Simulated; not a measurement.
# CaHI: a trial structure relaxed, part 2 of 4

Where does this trial cell of CaHI go when cell and atoms are let free, and does the end survive a random kick?

DFT PBE, scalar-relativistic, plane waves, PAW.

## Step 3: A loose first relaxation

File input.yaml:

```yaml
crystal:
  lattice:
    - [2.70491839, -2.87209381, 0.0]
    - [2.70491839, 2.87209381, 0.0]
    - [0.0, 0.0, 9.71374953]
  atoms:
    - { symbol: Ca, position: [0.75, 0.25, 0.1071775] }
    - { symbol: Ca, position: [0.25, 0.75, 0.8928225] }
    - { symbol: H, position: [0.25, 0.25, 0.0] }
    - { symbol: H, position: [0.75, 0.75, 0.0] }
    - { symbol: I, position: [0.75, 0.25, 0.74795405] }
    - { symbol: I, position: [0.25, 0.75, 0.25204595] }
basis:
  ecutwfc: 420
kpoints:
  mp_grid: { grid: [4, 4, 2] }
hamiltonian:
  xc: pbe
scf:
  occupations: { method: gaussian, width: 0.1 }
  lower_state_search: "off"
output:
  forces: true
  stress: true
  eigenvalues: true
relax:
  adjacent_minimum: "off"
  f_tol: 0.04
  max_steps: 70
  cell: { stress_tol: 0.4 }
```

On the command line:

```
$ dft run input.yaml --threads 1 --pin off --max-ram 2560MiB --backend cpu --events-out ev --progress --plain --runs-dir out
```

Standard output:

```text
Warning: RAYON_NUM_THREADS=1 ignored (pool sized by the plan → 1); use --threads N
Engine: dft, aarch64-unknown-linux-gnu
Pseudopotentials: kind: paw
Pseudopotential: Ca, paw, valence charge 10, recommended cutoff 420 eV (normal), Ca.paw
Pseudopotential: H, paw, valence charge 1, recommended cutoff 420 eV (normal), H.paw
Pseudopotential: I, paw, valence charge 17, recommended cutoff 420 eV (normal), I.paw
Functional definition: PBE
  parameter kappa = 0.804
  parameter beta = 0.06672455060314922
  exchange = pbe_x(kappa = kappa, mu = beta*pi^2/3)
  correlation = pbe_c(beta = beta)
Crystal: 6 atoms, lattice volume = 150.928 Å³
Basis set: ecut = 420 eV, 2957 PW (Γ), exchange–correlation on 54×54×144 points (8 copies of the dense FFT grid, shifted against one another)
Bands: 34, of which v1, the nominal top of the filled ones, is band 28 counted from 1 (27 counted from 0)
Symmetry: 8 space group operations
Space group: Cmme (ITA 67), of the structure as read, at distance tolerance 5.3e-5 Å
k-points: 14 of 32
Non-local potential: Ca, projectors of the file, l = 0: 3, l = 1: 2, l = 2: 2
Non-local potential: H, projectors of the file, l = 0: 2, l = 1: 1
Non-local potential: I, projectors of the file, l = 0: 2, l = 1: 2, l = 2: 2, l = 3: 2
PAW form: soft (Blöchl's): semilocal exchange-correlation on the pseudo side does not see the compensation charge
PAW one-centre angular grid: Ca, 110 points (default); XC on 64 Gauss nodes
PAW one-centre angular grid: H, 110 points (default); XC on 64 Gauss nodes
PAW one-centre angular grid: I, 590 points (default); XC on 64 Gauss nodes
Initial density: superposition of atomic densities (neutral atoms: chi_scale 0, normalization atom), corrected by the library's trained network
Initial wavefunctions: pseudopotential atomic-orbital guess
Functional: x = pbe(κ = 0.804, μ = 0.2195149727645171), c = pbe(β = 0.06672455060314922)
SCF iter   1: F=—  HF=-18697.532108 eV  |F-HF|=—  |Δ(HF+E_count)|=         —  Δρ=1.48e-3  dr2=6.20e-3  ethr=1.77e-3  ⟨swp⟩=11.9  Hψ=2822  notcnv=0
preconditioner: auto → Resta (q_TF=auto, 2.313 Å⁻¹)  ε∞=3.5  [insulator: Δε(μ)=3.527 eV  Ē_g=8.635 eV  σ=0.100 eV  W_gap=1.00  n_scr=32 (ndim 8)  ℏωp=13.5 eV  f_vac=0.213  D(μ)=0.00/eV (n_scr^D=0)  ε∞_Penn≈3.5]
SCF iter   2: F=—  HF=-18697.533032 eV  |F-HF|=—  |Δ(HF+E_count)|=   9.24e-4  Δρ=9.16e-4  dr2=2.81e-3  ethr=1.11e-5  ⟨swp⟩=2.0  Hψ=958  notcnv=0  defer=4
SCF iter   3: F=—  HF=-18697.532640 eV  |F-HF|=—  |Δ(HF+E_count)|=   3.93e-4  Δρ=3.83e-4  dr2=3.44e-4  ethr=5.01e-6  ⟨swp⟩=2.0  Hψ=588  notcnv=0  defer=4
SCF iter   4: F=—  HF=-18697.532672 eV  |F-HF|=—  |Δ(HF+E_count)|=   3.26e-5  Δρ=1.20e-4  dr2=8.33e-5  ethr=6.15e-7  ⟨swp⟩=2.0  Hψ=592  notcnv=0  defer=4
SCF iter   5: F=—  HF=-18697.532674 eV  |F-HF|=—  |Δ(HF+E_count)|=   1.63e-6  Δρ=3.93e-5  dr2=9.37e-6  ethr=1.49e-7  ⟨swp⟩=2.0  Hψ=535  notcnv=0  defer=4
SCF iter   6: F=—  HF=-18697.532673 eV  |F-HF|=—  |Δ(HF+E_count)|=   1.04e-6  Δρ=7.62e-6  dr2=3.16e-7  ethr=1.67e-8  ⟨swp⟩=2.1  Hψ=615  notcnv=0  defer=4
SCF iter   7: F=-18697.532673 eV  HF=-18697.532673 eV  |F-HF|=1.21e-8  |Δ(HF+E_count)|=   1.62e-7  Δρ=1.91e-6  dr2=9.58e-9  ethr=1.79e-10  ⟨swp⟩=11.3  Hψ=2325  notcnv=0
SCF 1 converged in 7 iterations: F = -18697.532673 eV  dr2 = 9.58e-9
relax step   1: F+E_penalty+E_count = -18697.53267325 eV  Δ(F+E_penalty+E_count) = +0.000e0 eV  max|allowed force component| = 9.530e-1 eV/Å  Δτ_max = 0.0000 Å  P = +5.192 GPa  Ω = 150.928 Å³  (7 SCF iters, dr2 threshold 1.00e-7 eV, accepted)
Crystal: 6 atoms, lattice volume = 165.690 Å³
Basis set: ecut = 420 eV, 3233 PW (Γ), exchange–correlation on 54×54×144 points (8 copies of the dense FFT grid, shifted against one another)
Initial density: handed on by an earlier stage of this run
Initial wavefunctions: those handed on with the density
iter 1 solved again at ethr=1.20e-3 eV; its pass at ethr=3.10e-3 eV (dr2=6.71e-1 eV) is discarded
SCF iter   1: F=—  HF=-18698.204636 eV  |F-HF|=—  |Δ(HF+E_count)|=         —  Δρ=1.28e-2  dr2=6.73e-1  ethr=1.20e-3  ⟨swp⟩=1.1  Hψ=3102  notcnv=0
preconditioner: auto → Resta (q_TF=auto, 2.277 Å⁻¹)  ε∞=3.3  [insulator: Δε(μ)=3.786 eV  Ē_g=8.563 eV  σ=0.100 eV  W_gap=1.00  n_scr=34 (ndim 8)  ℏωp=12.9 eV  f_vac=0.188  D(μ)=0.00/eV (n_scr^D=0)  ε∞_Penn≈3.3]
SCF iter   2: F=—  HF=-18698.011256 eV  |F-HF|=—  |Δ(HF+E_count)|=   1.93e-1  Δρ=5.33e-3  dr2=1.23e-1  ethr=1.20e-3  ⟨swp⟩=3.8  Hψ=707  notcnv=0
SCF iter   3: F=—  HF=-18697.967236 eV  |F-HF|=—  |Δ(HF+E_count)|=   4.40e-2  Δρ=1.44e-3  dr2=4.43e-3  ethr=2.19e-4  ⟨swp⟩=3.0  Hψ=802  notcnv=0  defer=21
SCF iter   4: F=—  HF=-18697.966365 eV  |F-HF|=—  |Δ(HF+E_count)|=   8.71e-4  Δρ=3.36e-4  dr2=2.32e-4  ethr=7.92e-6  ⟨swp⟩=2.1  Hψ=683  notcnv=0  defer=21
SCF iter   5: F=—  HF=-18697.966383 eV  |F-HF|=—  |Δ(HF+E_count)|=   1.74e-5  Δρ=1.07e-4  dr2=2.36e-5  ethr=4.14e-7  ⟨swp⟩=2.0  Hψ=685  notcnv=0  defer=21
SCF iter   6: F=—  HF=-18697.966393 eV  |F-HF|=—  |Δ(HF+E_count)|=   1.03e-5  Δρ=2.67e-5  dr2=1.88e-6  ethr=4.21e-8  ⟨swp⟩=2.8  Hψ=811  notcnv=0  defer=21
SCF iter   7: F=-18697.966395 eV  HF=-18697.966395 eV  |F-HF|=1.64e-7  |Δ(HF+E_count)|=   2.09e-6  Δρ=9.89e-6  dr2=3.10e-7  ethr=1.07e-9  ⟨swp⟩=12.9  Hψ=2418  notcnv=0
SCF 2 converged in 7 iterations: F = -18697.966395 eV  dr2 = 3.10e-7
relax step   2: F+E_penalty+E_count = -18697.96639545 eV  Δ(F+E_penalty+E_count) = -4.337e-1 eV  max|allowed force component| = 1.278e-1 eV/Å  Δτ_max = 0.1784 Å  P = +0.072 GPa  Ω = 165.690 Å³  energy of the carried Pulay correction = -3.199e-3 eV  (7 SCF iters, dr2 threshold 6.00e-7 eV, accepted)
Crystal: 6 atoms, lattice volume = 163.551 Å³
Basis set: ecut = 420 eV, 3209 PW (Γ), exchange–correlation on 54×54×144 points (8 copies of the dense FFT grid, shifted against one another)
iter 1 solved again at ethr=1.57e-4 eV; its pass at ethr=3.10e-3 eV (dr2=8.80e-2 eV) is discarded
SCF iter   1: F=—  HF=-18698.017301 eV  |F-HF|=—  |Δ(HF+E_count)|=         —  Δρ=4.75e-3  dr2=9.48e-2  ethr=1.57e-4  ⟨swp⟩=1.5  Hψ=2772  notcnv=0
preconditioner: auto → Resta (q_TF=auto, 2.282 Å⁻¹)  ε∞=3.6  [insulator: Δε(μ)=3.690 eV  Ē_g=8.098 eV  σ=0.100 eV  W_gap=1.00  n_scr=34 (ndim 8)  ℏωp=13.0 eV  f_vac=0.169  D(μ)=0.00/eV (n_scr^D=0)  ε∞_Penn≈3.6]
SCF iter   2: F=—  HF=-18697.994437 eV  |F-HF|=—  |Δ(HF+E_count)|=   2.29e-2  Δρ=1.81e-3  dr2=6.40e-3  ethr=1.57e-4  ⟨swp⟩=3.1  Hψ=929  notcnv=0
SCF iter   3: F=—  HF=-18697.992985 eV  |F-HF|=—  |Δ(HF+E_count)|=   1.45e-3  Δρ=7.49e-4  dr2=7.81e-4  ethr=1.14e-5  ⟨swp⟩=2.9  Hψ=787  notcnv=0
SCF iter   4: F=—  HF=-18697.992884 eV  |F-HF|=—  |Δ(HF+E_count)|=   1.00e-4  Δρ=1.03e-4  dr2=4.76e-5  ethr=1.40e-6  ⟨swp⟩=2.0  Hψ=615  notcnv=0
SCF iter   5: F=—  HF=-18697.992894 eV  |F-HF|=—  |Δ(HF+E_count)|=   9.29e-6  Δρ=4.39e-5  dr2=5.16e-6  ethr=8.49e-8  ⟨swp⟩=2.0  Hψ=697  notcnv=0
SCF iter   6: F=-18697.992898 eV  HF=-18697.992898 eV  |F-HF|=2.84e-7  |Δ(HF+E_count)|=   3.94e-6  Δρ=1.67e-5  dr2=3.85e-7  ethr=1.07e-9  ⟨swp⟩=9.0  Hψ=2196  notcnv=0
SCF 3 converged in 6 iterations: F = -18697.992898 eV  dr2 = 3.85e-7
relax step   3: F+E_penalty+E_count = -18697.99289799 eV  Δ(F+E_penalty+E_count) = -2.650e-2 eV  max|allowed force component| = 9.689e-2 eV/Å  Δτ_max = 0.0745 Å  P = -0.041 GPa  Ω = 163.551 Å³  energy of the carried Pulay correction = -2.754e-3 eV  (6 SCF iters, dr2 threshold 6.00e-7 eV, accepted)
Crystal: 6 atoms, lattice volume = 162.876 Å³
Basis set: ecut = 420 eV, 3185 PW (Γ), exchange–correlation on 54×54×144 points (8 copies of the dense FFT grid, shifted against one another)
iter 1 solved again at ethr=1.87e-4 eV; its pass at ethr=3.10e-3 eV (dr2=1.04e-1 eV) is discarded
SCF iter   1: F=—  HF=-18698.004947 eV  |F-HF|=—  |Δ(HF+E_count)|=         —  Δρ=6.33e-3  dr2=8.98e-2  ethr=1.87e-4  ⟨swp⟩=1.6  Hψ=2900  notcnv=0
preconditioner: auto → Resta (q_TF=auto, 2.284 Å⁻¹)  ε∞=3.5  [insulator: Δε(μ)=3.731 eV  Ē_g=8.226 eV  σ=0.100 eV  W_gap=1.00  n_scr=34 (ndim 8)  ℏωp=13.0 eV  f_vac=0.162  D(μ)=0.00/eV (n_scr^D=0)  ε∞_Penn≈3.5]
SCF iter   2: F=—  HF=-18697.978976 eV  |F-HF|=—  |Δ(HF+E_count)|=   2.60e-2  Δρ=2.57e-3  dr2=1.48e-2  ethr=1.60e-4  ⟨swp⟩=2.0  Hψ=760  notcnv=0
SCF iter   3: F=—  HF=-18697.975021 eV  |F-HF|=—  |Δ(HF+E_count)|=   3.95e-3  Δρ=6.36e-4  dr2=7.76e-4  ethr=2.64e-5  ⟨swp⟩=2.0  Hψ=678  notcnv=0
SCF iter   4: F=—  HF=-18697.974907 eV  |F-HF|=—  |Δ(HF+E_count)|=   1.14e-4  Δρ=1.03e-4  dr2=2.16e-5  ethr=1.38e-6  ⟨swp⟩=2.0  Hψ=688  notcnv=0
SCF iter   5: F=—  HF=-18697.974922 eV  |F-HF|=—  |Δ(HF+E_count)|=   1.49e-5  Δρ=3.47e-5  dr2=3.07e-6  ethr=3.87e-8  ⟨swp⟩=2.6  Hψ=818  notcnv=0
SCF iter   6: F=-18697.974924 eV  HF=-18697.974924 eV  |F-HF|=3.00e-7  |Δ(HF+E_count)|=   1.77e-6  Δρ=8.99e-6  dr2=2.65e-7  ethr=1.05e-9  ⟨swp⟩=9.4  Hψ=2196  notcnv=0
SCF 4 converged in 6 iterations: F = -18697.974924 eV  dr2 = 2.65e-7
relax step   4: F+E_penalty+E_count = -18697.97492441 eV  Δ(F+E_penalty+E_count) = +1.797e-2 eV  max|allowed force component| = 3.693e-1 eV/Å  Δτ_max = 0.0933 Å  P = -0.079 GPa  Ω = 162.876 Å³  energy of the carried Pulay correction = -2.612e-3 eV  (6 SCF iters, dr2 threshold 5.87e-7 eV, rejected (line search))
Crystal: 6 atoms, lattice volume = 162.186 Å³
Basis set: ecut = 420 eV, 3181 PW (Γ), exchange–correlation on 54×54×144 points (8 copies of the dense FFT grid, shifted against one another)
iter 1 solved again at ethr=1.07e-4 eV; its pass at ethr=3.10e-3 eV (dr2=5.97e-2 eV) is discarded
SCF iter   1: F=—  HF=-18698.019388 eV  |F-HF|=—  |Δ(HF+E_count)|=         —  Δρ=4.48e-3  dr2=7.12e-2  ethr=1.07e-4  ⟨swp⟩=1.4  Hψ=2530  notcnv=0
eigensolver tolerance schedule calibrated: the retry pair's looser diagonalisation under-reported the residual by θ = 0.16 (0.11/decade); ethr = c·dr2/N_el runs at the constant in force after the calibration composes with the one it found (an armed cap, an earlier calibration), c = 8.2e-2
preconditioner: auto → Resta (q_TF=auto, 2.285 Å⁻¹)  ε∞=3.6  [insulator: Δε(μ)=3.711 eV  Ē_g=8.112 eV  σ=0.100 eV  W_gap=1.00  n_scr=34 (ndim 8)  ℏωp=13.0 eV  f_vac=0.165  D(μ)=0.00/eV (n_scr^D=0)  ε∞_Penn≈3.6]
SCF iter   2: F=—  HF=-18698.002319 eV  |F-HF|=—  |Δ(HF+E_count)|=   1.71e-2  Δρ=1.71e-3  dr2=7.42e-3  ethr=1.04e-4  ⟨swp⟩=2.1  Hψ=780  notcnv=0
SCF iter   3: F=—  HF=-18698.000551 eV  |F-HF|=—  |Δ(HF+E_count)|=   1.77e-3  Δρ=5.45e-4  dr2=5.20e-4  ethr=1.09e-5  ⟨swp⟩=2.0  Hψ=683  notcnv=0
SCF iter   4: F=—  HF=-18698.000478 eV  |F-HF|=—  |Δ(HF+E_count)|=   7.27e-5  Δρ=8.50e-5  dr2=1.67e-5  ethr=7.61e-7  ⟨swp⟩=2.0  Hψ=707  notcnv=0
SCF iter   5: F=—  HF=-18698.000480 eV  |F-HF|=—  |Δ(HF+E_count)|=   2.25e-6  Δρ=3.13e-5  dr2=1.15e-6  ethr=2.45e-8  ⟨swp⟩=3.0  Hψ=920  notcnv=0
SCF iter   6: F=—  HF=-18698.000485 eV  |F-HF|=—  |Δ(HF+E_count)|=   4.69e-6  Δρ=4.94e-6  dr2=6.18e-8  ethr=1.68e-9  ⟨swp⟩=2.0  Hψ=693  notcnv=0
SCF iter   7: F=—  HF=-18698.000485 eV  |F-HF|=—  |Δ(HF+E_count)|=   1.49e-7  Δρ=1.62e-6  dr2=5.05e-9  ethr=5.62e-12  ⟨swp⟩=8.8  Hψ=2180  notcnv=0
SCF iter   8: F=-18698.000485 eV  HF=-18698.000485 eV  |F-HF|=5.64e-10  |Δ(HF+E_count)|=   1.33e-8  Δρ=4.21e-7  dr2=2.88e-10  ethr=5.62e-12  ⟨swp⟩=4.7  Hψ=1555  notcnv=0
SCF 5 converged in 8 iterations: F = -18698.000485 eV  dr2 = 2.88e-10
relax step   5: F+E_penalty+E_count = -18698.00048502 eV  Δ(F+E_penalty+E_count) = -7.587e-3 eV  max|allowed force component| = 1.064e-2 eV/Å  Δτ_max = 0.0331 Å  P = -0.021 GPa  Ω = 162.186 Å³  energy of the carried Pulay correction = -2.467e-3 eV  (8 SCF iters, accepted)
Initial wavefunctions: pseudopotential atomic-orbital guess (no wavefunctions were taken with the density)
iter 1 solved again at ethr=2.65e-6 eV; its pass at ethr=3.10e-3 eV (dr2=1.48e-3 eV) is discarded
SCF iter   1: F=—  HF=-18697.978689 eV  |F-HF|=—  |Δ(HF+E_count)|=         —  Δρ=7.96e-4  dr2=4.50e-5  ethr=2.65e-6  ⟨swp⟩=3.0  Hψ=3860  notcnv=0
preconditioner: auto → Resta (q_TF=auto, 2.285 Å⁻¹)  ε∞=3.6  [insulator: Δε(μ)=3.775 eV  Ē_g=8.162 eV  σ=0.100 eV  W_gap=1.00  n_scr=34 (ndim 8)  ℏωp=13.0 eV  f_vac=0.164  D(μ)=0.00/eV (n_scr^D=0)  ε∞_Penn≈3.6]
SCF iter   2: F=—  HF=-18697.992831 eV  |F-HF|=—  |Δ(HF+E_count)|=   1.41e-2  Δρ=4.01e-4  dr2=1.25e-5  ethr=8.03e-8  ⟨swp⟩=3.0  Hψ=692  notcnv=0
SCF iter   3: F=—  HF=-18698.001215 eV  |F-HF|=—  |Δ(HF+E_count)|=   8.38e-3  Δρ=1.69e-4  dr2=1.78e-6  ethr=2.24e-8  ⟨swp⟩=2.4  Hψ=622  notcnv=0
SCF iter   4: F=—  HF=-18698.003305 eV  |F-HF|=—  |Δ(HF+E_count)|=   2.09e-3  Δρ=1.79e-5  dr2=1.14e-7  ethr=3.18e-9  ⟨swp⟩=2.2  Hψ=643  notcnv=0
SCF iter   5: F=—  HF=-18698.003324 eV  |F-HF|=—  |Δ(HF+E_count)|=   1.93e-5  Δρ=2.64e-6  dr2=2.00e-8  ethr=2.04e-10  ⟨swp⟩=2.2  Hψ=773  notcnv=0
SCF iter   6: F=—  HF=-18698.003324 eV  |F-HF|=—  |Δ(HF+E_count)|=   8.86e-8  Δρ=9.67e-7  dr2=8.13e-9  ethr=6.86e-12  ⟨swp⟩=8.2  Hψ=2027  notcnv=0
SCF iter   7: F=-18698.003324 eV  HF=-18698.003324 eV  |F-HF|=1.31e-10  |Δ(HF+E_count)|=   1.03e-8  Δρ=4.84e-7  dr2=2.64e-9  ethr=6.86e-12  ⟨swp⟩=4.4  Hψ=1463  notcnv=0
SCF 6 converged in 7 iterations: F = -18698.003324 eV  dr2 = 2.64e-9
relax step   6: F+E_penalty+E_count = -18698.00332434 eV  Δ(F+E_penalty+E_count) = -2.839e-3 eV  max|allowed force component| = 1.038e-2 eV/Å  Δτ_max = 0.0000 Å  P = -0.013 GPa  Ω = 162.186 Å³  stress off target by 1.26e-1 GPa  SCF on the basis re-selected at this cell (its energy is not comparable with the rows above)  (7 SCF iters)
basis re-selected at this cell: Δ(F+E_penalty+E_count) = -2.839e-3 eV, ΔP = +0.008 GPa vs the last step (what re-selecting the basis moved, of the pressure what is left beyond the Pulay correction that the steps carried, after the strain that the cell walked since its last selection, with what the two solves' SCF thresholds leave and, on support functions, any second-order correction that the steps lacked; it is no measure of the basis error at this ecutwfc). This SCF's stress stands 1.26e-1 GPa from its target on what of the cell is left free (relax.cell.stress_tol is 4.00e-1 GPa) and its largest allowed force component is 1.04e-2 eV/Å (relax.f_tol is 4.00e-2 eV/Å): within both
SCF converged after 7 iterations
Free energy (F): -18698.003324 eV
Harris-Foulkes:  -18698.003324 eV  (|F-HF|=1.31e-10)
Internal energy: -18698.003324 eV  (E = F + TS)
E sigma→0 (E₀):  -18698.003324 eV
Fermi energy:    5.634177 eV
--- Per-component energies (eV) ---
  E_band       = -1120.972471
  E_kinetic    = 960.692144
  E_local      = -6328.450494  (includes V_loc(G=0)·N_el)
  E_nonlocal   = -51.259116
  E_hartree    = 2943.841072
  E_xc         = -549.834900
  E_vxc        = -624.444995  (∫ρ·V_xc dr)
  E_paw        = -11351.130750  (= ΣΔE_a)
  E_vpaw       = -965.186672  (= ΣTr[D̂ρ^β])
  E_aug_tail   = -0.002466  (compensation charges beyond the density's cutoff)
  E_ewald      = -4321.858816
  E_smearing   = -0.000000  (= −TS)
  E_closure    = 0.000000  (closes the sum)
  Σ components = -18698.003324   (vs F -18698.003324, Δ=0.00e0)
--- Forces (eV/Å), atoms counted from 1 ---
  atom   1  Ca    -0.00000000    -0.00000000     0.01037527
  atom   2  Ca     0.00000000     0.00000000    -0.01037527
  atom   3  H      0.00000000     0.00000000    -0.00000000
  atom   4  H     -0.00000000     0.00000000     0.00000000
  atom   5  I      0.00000000    -0.00000000     0.00183311
  atom   6  I     -0.00000000     0.00000000    -0.00183311
  max |Σ_I F_I| component: 0.00e0 eV/Å
--- Stress (GPa, compression-positive) ---
        0.093162       0.000000       0.000000
        0.000000      -0.126007       0.000000
        0.000000       0.000000      -0.004781
  P = ⅓ Tr σ = -0.0125 GPa (-0.125 kbar)
--- Band table (eV; the first three rows and the last of 14) ---
  k-point 0: bands = ["-39.5258", "-39.5258", "-39.5236", "-39.5236", "-39.5186", "-39.5186", "-39.5180", "-39.5180", "-39.5158", "-39.5158", "-35.5737", "-35.5559", "-16.6716", "-16.5772", "-16.5567", "-16.5539", "-16.5036", "-16.5034", "-7.5242", "-7.4581", "0.0366", "2.3356", "3.0408", "3.2812", "3.5586", "3.5780", "3.5878", "3.6070", "7.6138", "8.1876", "8.5897", "8.6001", "8.8349", "8.9907"]
  k-point 1: bands = ["-39.5258", "-39.5258", "-39.5236", "-39.5236", "-39.5186", "-39.5186", "-39.5180", "-39.5180", "-39.5158", "-39.5158", "-35.5737", "-35.5559", "-16.6716", "-16.5772", "-16.5567", "-16.5539", "-16.5036", "-16.5034", "-7.4923", "-7.4906", "0.0949", "1.9769", "3.0410", "3.5362", "3.5657", "3.6010", "3.6297", "3.7434", "7.6045", "7.9243", "8.5504", "8.5897", "8.6000", "8.8367"]
  k-point 2: bands = ["-39.5259", "-39.5259", "-39.5231", "-39.5231", "-39.5187", "-39.5187", "-39.5180", "-39.5180", "-39.5156", "-39.5156", "-35.5693", "-35.5567", "-16.6633", "-16.6216", "-16.5485", "-16.5446", "-16.5375", "-16.5080", "-7.3597", "-7.3151", "0.3941", "1.9829", "2.2797", "2.5265", "3.1500", "3.5004", "3.6618", "3.6623", "7.8775", "8.0311", "8.3153", "8.6473", "9.2748", "9.4319"]
  k-point 13: bands = ["-39.5264", "-39.5264", "-39.5216", "-39.5216", "-39.5188", "-39.5188", "-39.5182", "-39.5182", "-39.5151", "-39.5151", "-35.5579", "-35.5575", "-16.6374", "-16.6362", "-16.6042", "-16.6022", "-16.5448", "-16.5447", "-6.9330", "-6.9330", "1.6185", "1.6433", "1.6855", "1.6976", "2.4939", "2.5229", "2.8095", "2.8111", "7.7360", "7.7371", "8.8480", "8.8581", "9.8756", "9.9077"]
--- Relaxed structure (5 steps of the walk, 4 accepted, 1 SCFs on fresh bases) ---
  F+E_penalty+E_count = -18698.00332434 eV   max|allowed force component| = 1.038e-2 eV/Å   (the final SCF, on the basis selected at the relaxed cell)
  cell:  # Å, volume = 162.1858 Å³
    - [2.8407342111062017, -2.8606857850851077, 1.5036161368181348e-33]
    - [2.8407342111062017, 2.8606857850851077, -7.820101703146673e-34]
    - [1.5592264425426955e-33, -3.865124702641048e-33, 9.978883610554671]
  atoms:
    - { symbol: Ca, position: [0.75, 0.24999999999999994, 0.1212032932401345] }
    - { symbol: Ca, position: [0.24999999999999994, 0.75, 0.8787967067598655] }
    - { symbol: H, position: [0.25, 0.25, 1.1905622167281404e-19] }
    - { symbol: H, position: [0.7500000000000002, 0.7500000000000002, 1.1905622167281377e-19] }
    - { symbol: I, position: [0.75, 0.24999999999999994, 0.7185104627837483] }
    - { symbol: I, position: [0.24999999999999994, 0.75, 0.2814895372162519] }
```

Wall time 26 s (1 thread of Arm Neoverse V2, shared host); peak memory 0.41 GiB.

Step by step:

| step | energy from step 1 (eV/cell) | largest force component (eV/Å) | pressure (GPa) | volume (Å³) |
| --- | --- | --- | --- | --- |
| 1 | 0.0000 | 0.9530 | 5.19 | 150.93 |
| 2 | -0.4337 | 0.1278 | 0.07 | 165.69 |
| 3 | -0.4602 | 0.0969 | -0.04 | 163.55 |
| 4 | -0.4423 | 0.3693 | -0.08 | 162.88 |
| 5 | -0.4678 | 0.0106 | -0.02 | 162.19 |
| 6 | -0.4707 | 0.0104 | -0.01 | 162.19 |

Step 1 is the start. Step 6 repeats the geometry before it on a plane-wave basis chosen anew for that cell, so its energy need not be comparable with the rows above. Step 4 was tried and not accepted.

Lengths and angles in the start's conventional setting:

|  | before | after | change |
| --- | --- | --- | --- |
| a (Å) | 5.410 | 5.681 | +5.0 % |
| b (Å) | 5.744 | 5.721 | -0.4 % |
| c (Å) | 9.714 | 9.979 | +2.7 % |
| volume (Å³/atom) | 25.15 | 27.03 | +7.5 % |
| shortest distance (Å) | 2.231 | 2.351 | +5.4 % |
| space group (0.01 Å) | Cmme | Cmme | same |

The run keeps the 8 symmetry operations of the start, so it could not have lowered the symmetry.

(Part 2 of 4 ends here.)
